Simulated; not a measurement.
# CH₇FSi₂: single points with varied inputs, part 2 of 2

Gaussian basis; the settings change from run to run. The steps go on from the part before.

### Step 6. wB97X-V/aug-cc-pVTZ

Contents of in.yaml:

```yaml
crystal:
  periodic: [false, false, false]
  atoms:
    - {symbol: C, position_ang: [-0.851345, 1.512436, 0.040293]}
    - {symbol: Si, position_ang: [-0.422912, -0.172684, 0.742588]}
    - {symbol: Si, position_ang: [1.155895, -1.287809, -0.582538]}
    - {symbol: F, position_ang: [0.587937, -1.444531, -2.081320]}
    - {symbol: H, position_ang: [-1.267097, 1.414962, -0.964788]}
    - {symbol: H, position_ang: [-1.589447, 2.016010, 0.668185]}
    - {symbol: H, position_ang: [0.036265, 2.145867, -0.018756]}
    - {symbol: H, position_ang: [-1.643076, -1.019796, 0.857805]}
    - {symbol: H, position_ang: [0.169316, -0.043822, 2.105659]}
    - {symbol: H, position_ang: [2.431522, -0.525886, -0.674510]}
    - {symbol: H, position_ang: [1.458242, -2.651647, -0.071918]}
basis:
  gaussian: {orbitals: aug-cc-pVTZ}
hamiltonian: {xc: {name: wB97X-V}}
output: {forces: true}
```

Launch:

```
dft run in.yaml --threads 4 --pin off --events-out ev --progress --plain --max-ram 10444MiB
```

The log of the run:

```text
Functional definition: wB97X-V
  name "wB97X-V"
  cite "Mardirossian & Head-Gordon, Phys. Chem. Chem. Phys. 16, 9904 (2014) doi:10.1039/C3CP54374A"
  cite "Becke, J. Chem. Phys. 107, 8554 (1997) doi:10.1063/1.475007"
  cite "Vydrov & Van Voorhis, J. Chem. Phys. 133, 244103 (2010) doi:10.1063/1.3521275"
  parameter omega = 0.3/bohr
  parameter cx = 0.167
  parameter cx1 = 0.603
  parameter cx2 = 1.194
  parameter css0 = 0.556
  parameter css1 = -0.257
  parameter cos0 = 1.219
  parameter cos1 = -1.850
  parameter b = 6.0
  parameter c = 0.01
  exchange = spin_sum(e_x_unif_sr(omega)*poly(b97_u_x, 1 - cx, cx1, cx2)) + cx*exact_x_sr(omega) + exact_x_lr(omega)
  correlation = spin_sum(e_c_pw_same_spin*poly(b97_u_same, css0, css1))
      + integral(e_c_pw_opposite_spin*poly(b97_u_opposite, cos0, cos1)) + vv10(b, c)
1543 factors; their error is unknown
583 factors; integrals over basis functions are off by at most 1.7e-5 eV
mean field evaluation 1: about -19619.0871 eV, gradient 4.7e1 eV
mean field evaluation 2: about -19620.0757 eV, gradient 4.6e1 eV
mean field evaluation 4: about -19623.3975 eV, gradient 2.0e0 eV
mean field evaluation 8: about -19623.4158 eV, gradient 4.1e-2 eV
mean field evaluation 16: about -19623.4601 eV, gradient 6.2e-5 eV
mean field -19623.46014107 eV, -721.1488589253 hartree, gradient 6.2e-5 eV, S^2 0.000000; 0 other end points of the search recorded, 0 dependent functions left out
the calculation of the forces begins
reference -19623.46013759 eV, -721.1488587975 hartree; 25, 25 occupied and 328, 328 virtual orbitals, 1543 factors
Total energy: -19623.46013759 eV, -721.1488587975 hartree
Atom 0 at    -0.851345     1.512436     0.040293 Å, force    -0.026510     0.084663    -0.029070 eV/Å
Atom 1 at    -0.422912    -0.172684     0.742588 Å, force     0.000093    -0.102593     0.070490 eV/Å
Atom 2 at     1.155895    -1.287809    -0.582538 Å, force     0.209117     0.023804     0.431194 eV/Å
Atom 3 at     0.587937    -1.444531    -2.081320 Å, force    -0.174065    -0.046147    -0.453107 eV/Å
Atom 4 at    -1.267097     1.414962    -0.964788 Å, force    -0.009738     0.008626    -0.018489 eV/Å
Atom 5 at    -1.589447     2.016010     0.668185 Å, force    -0.007527     0.015423    -0.000851 eV/Å
Atom 6 at     0.036265     2.145867    -0.018756 Å, force     0.011067     0.019810    -0.004888 eV/Å
Atom 7 at    -1.643076    -1.019796     0.857805 Å, force    -0.011370    -0.005203     0.000831 eV/Å
Atom 8 at     0.169316    -0.043822     2.105659 Å, force     0.001535     0.005250     0.013662 eV/Å
Atom 9 at     2.431522    -0.525886    -0.674510 Å, force     0.006294     0.001033    -0.005620 eV/Å
Atom 10 at     1.458242    -2.651647    -0.071918 Å, force     0.001104    -0.004666    -0.004152 eV/Å
Dipole moment:    -0.019066     0.219495     0.225629 e Å
```

Wall time 15 s (4 threads of AMD EPYC 7B13, shared host); peak memory 1.8 GiB.

Largest force 0.488 eV/Å, dipole 1.51 D.

### Step 7. SPW92/cc-pVTZ-DK

This run has atoms shaken by 0.03 Å.

Contents of in.yaml:

```yaml
crystal:
  periodic: [false, false, false]
  atoms:
    - {symbol: C, position_ang: [-0.878495, 1.509076, 0.061551]}
    - {symbol: Si, position_ang: [-0.484585, -0.178429, 0.758834]}
    - {symbol: Si, position_ang: [1.199505, -1.276692, -0.555922]}
    - {symbol: F, position_ang: [0.598126, -1.475435, -2.047221]}
    - {symbol: H, position_ang: [-1.253111, 1.373238, -0.936963]}
    - {symbol: H, position_ang: [-1.618983, 2.008905, 0.735244]}
    - {symbol: H, position_ang: [0.007486, 2.113779, -0.047171]}
    - {symbol: H, position_ang: [-1.637919, -1.021316, 0.830825]}
    - {symbol: H, position_ang: [0.149211, -0.063105, 2.156663]}
    - {symbol: H, position_ang: [2.446700, -0.497501, -0.725329]}
    - {symbol: H, position_ang: [1.410819, -2.659192, -0.079817]}
basis:
  gaussian: {orbitals: cc-pVTZ-DK}
hamiltonian: {xc: {name: SPW92}}
output: {forces: true}
```

The command is unchanged.

The log of the run, cut to the lines that bear on the results:

```text
Functional definition: SPW92
  name "SPW92"
  cite "Dirac, Proc. Camb. Phil. Soc. 26, 376 (1930) doi:10.1017/S0305004100016108"
  cite "Slater, Phys. Rev. 81, 385 (1951) doi:10.1103/PhysRev.81.385"
  cite "Perdew & Wang, Phys. Rev. B 45, 13244 (1992) doi:10.1103/PhysRevB.45.13244"
[...]
1269 factors; their error is unknown
[...]
mean field -19570.10531614 eV, -719.1881052745 hartree, gradient 3.8e-5 eV, S^2 0.000000; 0 other end points of the search recorded, 0 dependent functions left out
[...]
reference -19570.10535699 eV, -719.1881067757 hartree; 25, 25 occupied and 201, 201 virtual orbitals, 1269 factors
Total energy: -19570.10535699 eV, -719.1881067757 hartree
Relativity: scalar
Atom 0 at    -0.878495     1.509076     0.061551 Å, force    -0.485002    -0.308862     1.054833 eV/Å
Atom 1 at    -0.484585    -0.178429     0.758834 Å, force     2.137535     0.569616     0.097909 eV/Å
Atom 2 at     1.199505    -1.276692    -0.555922 Å, force    -1.167410     0.288106     0.098444 eV/Å
Atom 3 at     0.598126    -1.475435    -2.047221 Å, force    -0.029711     0.088114    -0.182920 eV/Å
Atom 4 at    -1.253111     1.373238    -0.936963 Å, force    -0.637244    -0.002541    -0.702852 eV/Å
Atom 5 at    -1.618983     2.008905     0.735244 Å, force     0.340934    -0.104755    -0.579631 eV/Å
Atom 6 at     0.007486     2.113779    -0.047171 Å, force     0.602793     0.445024     0.195827 eV/Å
Atom 7 at    -1.637919    -1.021316     0.830825 Å, force    -1.074313    -0.752710     0.085986 eV/Å
Atom 8 at     0.149211    -0.063105     2.156663 Å, force    -0.321041    -0.043754    -0.431090 eV/Å
Atom 9 at     2.446700    -0.497501    -0.725329 Å, force     0.330034     0.103070     0.106095 eV/Å
Atom 10 at     1.410819    -2.659192    -0.079817 Å, force     0.303424    -0.281307     0.257401 eV/Å
Dipole moment:    -0.028599     0.241080     0.207626 e Å
```

Wall time 1.4 s (4 threads of AMD EPYC 7B13, shared host); peak memory 0.28 GiB.

Largest force 2.214 eV/Å, dipole 1.53 D.

### Step 8. wB97X-V/6-31++G**

Set apart from the defaults: charge +1, multiplicity 2, restricted open-shell orbitals.

Contents of in.yaml:

```yaml
crystal:
  periodic: [false, false, false]
  atoms:
    - {symbol: C, position_ang: [-0.851345, 1.512436, 0.040293]}
    - {symbol: Si, position_ang: [-0.422912, -0.172684, 0.742588]}
    - {symbol: Si, position_ang: [1.155895, -1.287809, -0.582538]}
    - {symbol: F, position_ang: [0.587937, -1.444531, -2.081320]}
    - {symbol: H, position_ang: [-1.267097, 1.414962, -0.964788]}
    - {symbol: H, position_ang: [-1.589447, 2.016010, 0.668185]}
    - {symbol: H, position_ang: [0.036265, 2.145867, -0.018756]}
    - {symbol: H, position_ang: [-1.643076, -1.019796, 0.857805]}
    - {symbol: H, position_ang: [0.169316, -0.043822, 2.105659]}
    - {symbol: H, position_ang: [2.431522, -0.525886, -0.674510]}
    - {symbol: H, position_ang: [1.458242, -2.651647, -0.071918]}
basis:
  gaussian: {orbitals: "6-31++G**"}
total_charge: 1
magnetization: {spin_polarized: false, initial_magnetization: 1}
hamiltonian: {xc: {name: wB97X-V}}
```

Launched as before.

The log of the run, cut to the lines that bear on the results:

```text
Functional definition: wB97X-V
  name "wB97X-V"
  cite "Mardirossian & Head-Gordon, Phys. Chem. Chem. Phys. 16, 9904 (2014) doi:10.1039/C3CP54374A"
  cite "Becke, J. Chem. Phys. 107, 8554 (1997) doi:10.1063/1.475007"
  cite "Vydrov & Van Voorhis, J. Chem. Phys. 133, 244103 (2010) doi:10.1063/1.3521275"
[...]
      + integral(e_c_pw_opposite_spin*poly(b97_u_opposite, cos0, cos1)) + vv10(b, c)
1252 factors; their error is unknown
337 factors; integrals over basis functions are off by at most 1.7e-5 eV
[...]
mean field -19610.26924708 eV, -720.6641025123 hartree, gradient 5.2e-5 eV, S^2 0.750000; 2 other end points of the search recorded, 0 dependent functions left out
reference -19610.26924356 eV, -720.6641023830 hartree; 25, 24 occupied and 101, 102 virtual orbitals, 1252 factors
Total energy: -19610.26924356 eV, -720.6641023830 hartree
```

It took 8 s on 4 threads of AMD EPYC 7B13, shared host; peak memory 0.6 GiB.

### Step 9. CAM-B3LYP/x2c-TZVPPall

This run has the search for lower states set to light.

Edit in.yaml of step 8 so:

```diff
@@ -15,5 +15,4 @@
 basis:
-  gaussian: {orbitals: "6-31++G**"}
-total_charge: 1
-magnetization: {spin_polarized: false, initial_magnetization: 1}
-hamiltonian: {xc: {name: wB97X-V}}
+  gaussian: {orbitals: x2c-TZVPPall}
+hamiltonian: {xc: {name: CAM-B3LYP}}
+scf: {lower_state_search: light}
```

Same command.

The log of the run, cut to the lines that bear on the results:

```text
Functional definition: CAM-B3LYP
  name "CAM-B3LYP"
  cite "Yanai, Tew & Handy, Chem. Phys. Lett. 393, 51 (2004) doi:10.1016/j.cplett.2004.06.011"
  cite "Iikura, Tsuneda, Yanai & Hirao, J. Chem. Phys. 115, 3540 (2001) doi:10.1063/1.1383587"
  cite "Becke, Phys. Rev. A 38, 3098 (1988) doi:10.1103/PhysRevA.38.3098"
  cite "Lee, Yang & Parr, Phys. Rev. B 37, 785 (1988) doi:10.1103/PhysRevB.37.785"
  cite "Vosko, Wilk & Nusair, Can. J. Phys. 58, 1200 (1980) doi:10.1139/p80-159"
[...]
  # Exact exchange under (alpha + beta erf(omega r))/r, Becke's under what is left of 1/r.
[...]
1353 factors; their error is unknown
339 factors; integrals over basis functions are off by at most 1.4e-5 eV
[...]
mean field -19662.25294066 eV, -722.5744680154 hartree, gradient 7.7e-5 eV, S^2 0.000000; 0 other end points of the search recorded, 0 dependent functions left out
reference -19662.25308174 eV, -722.5744732003 hartree; 25, 25 occupied and 219, 219 virtual orbitals, 1353 factors
Total energy: -19662.25308174 eV, -722.5744732003 hartree
Relativity: scalar
```

Run time: 2.7 s. Hardware: 4 threads of AMD EPYC 7B13, shared host; peak memory 0.56 GiB.

### Step 10. wPBEh/ANO-RCC-VTZP

Set apart from the defaults: atoms shaken by 0.03 Å.

Contents of in.yaml:

```yaml
crystal:
  periodic: [false, false, false]
  atoms:
    - {symbol: C, position_ang: [-0.828903, 1.523245, 0.075037]}
    - {symbol: Si, position_ang: [-0.446441, -0.157640, 0.785959]}
    - {symbol: Si, position_ang: [1.178000, -1.272899, -0.556565]}
    - {symbol: F, position_ang: [0.544371, -1.457794, -2.061727]}
    - {symbol: H, position_ang: [-1.258254, 1.439708, -0.957344]}
    - {symbol: H, position_ang: [-1.612551, 2.011781, 0.654501]}
    - {symbol: H, position_ang: [0.013637, 2.119077, 0.019092]}
    - {symbol: H, position_ang: [-1.621489, -1.028035, 0.847459]}
    - {symbol: H, position_ang: [0.184506, -0.062862, 2.081016]}
    - {symbol: H, position_ang: [2.452933, -0.570829, -0.666014]}
    - {symbol: H, position_ang: [1.424919, -2.603253, -0.067639]}
basis:
  gaussian: {orbitals: ANO-RCC-VTZP}
hamiltonian: {xc: {name: wPBEh}}
```

Same command.

The log of the run, cut to the lines that bear on the results:

```text
Functional definition: wPBEh
  name "wPBEh"
  cite "Heyd, Scuseria & Ernzerhof, J. Chem. Phys. 118, 8207 (2003) doi:10.1063/1.1564060"
  cite "Krukau, Vydrov, Izmaylov & Scuseria, J. Chem. Phys. 125, 224106 (2006) doi:10.1063/1.2404663"
  cite "Heyd & Scuseria, J. Chem. Phys. 120, 7274 (2004) doi:10.1063/1.1668634"
  cite "Ernzerhof & Perdew, J. Chem. Phys. 109, 3313 (1998) doi:10.1063/1.476928"
  cite "Perdew, Burke & Ernzerhof, Phys. Rev. Lett. 77, 3865 (1996) doi:10.1103/PhysRevLett.77.3865"
  parent pbe
[...]
1575 factors; their error is unknown
138 factors; integrals over basis functions are off by at most 1.1e-6 eV
[...]
mean field -19653.77626983 eV, -722.2629561081 hartree, gradient 1.4e-5 eV, S^2 0.000000; 0 other end points of the search recorded, 0 dependent functions left out
reference -19653.77633089 eV, -722.2629583521 hartree; 25, 25 occupied and 201, 201 virtual orbitals, 1575 factors
Total energy: -19653.77633089 eV, -722.2629583521 hartree
Relativity: scalar
```

Run time: 4.4 s. Hardware: 4 threads of AMD EPYC 7B13, shared host; peak memory 0.6 GiB.

### Step 11. The runs in one table

| level | charge | multiplicity | geometry | functions | energy (eV) | time |
| --- | --- | --- | --- | --- | --- | --- |
| MP2/6-31++G** | 0 | 1 | relaxed | 126 | -19586.970 | 1.9 s |
| wPBEh/6-31G | 1 | 2 | relaxed | 58 | -19601.166 | 2 s |
| r2SCANh/6-31G* | 0 | 1 | relaxed | 82 | -19620.194 | 3.6 s |
| wB97M-V/STO-3G | 0 | 1 | shaken | 35 | -19388.091 | 1.1 s |
| wB97X-V/aug-cc-pVTZ | 0 | 1 | relaxed | 353 | -19623.460 | 15 s |
| SPW92/cc-pVTZ-DK | 0 | 1 | shaken | 226 | -19570.105 | 1.4 s |
| wB97X-V/6-31++G** | 1 | 2 | relaxed | 126 | -19610.269 | 8 s |
| CAM-B3LYP/x2c-TZVPPall | 0 | 1 | relaxed | 244 | -19662.253 | 2.7 s |
| wPBEh/ANO-RCC-VTZP | 0 | 1 | shaken | 226 | -19653.776 | 4.4 s |

### Step 12. What came out

The summary covers parts 1 to 2.

| quantity | value |
| --- | --- |
| runs | 9 |
| quickest | wB97M-V/STO-3G, 1.1 s |
| slowest | wB97X-V/aug-cc-pVTZ, 15 s |
| spread of total energies, same state and geometry | 75.3 eV |
| dipole, same state and geometry | 1.51 to 1.59 D |

wB97X-V/aug-cc-pVTZ took 14 times as long as wB97M-V/STO-3G. The jobs differ in tasks and options as well as level. The totals spread over 75 eV; they can't be compared across methods or bases. Some of these runs are scalar-relativistic and others not, which shifts the totals of all-electron atoms past neon by eV; core potentials, where a basis has them, take the core out of the total altogether. At the PBE0-D4/def2-TZVP geometry and in the same state, runs without warnings or point charges leave forces up to 1.34 eV/Å (MP2/6-31++G**), against 10.2 eV/Å where the atoms were moved.
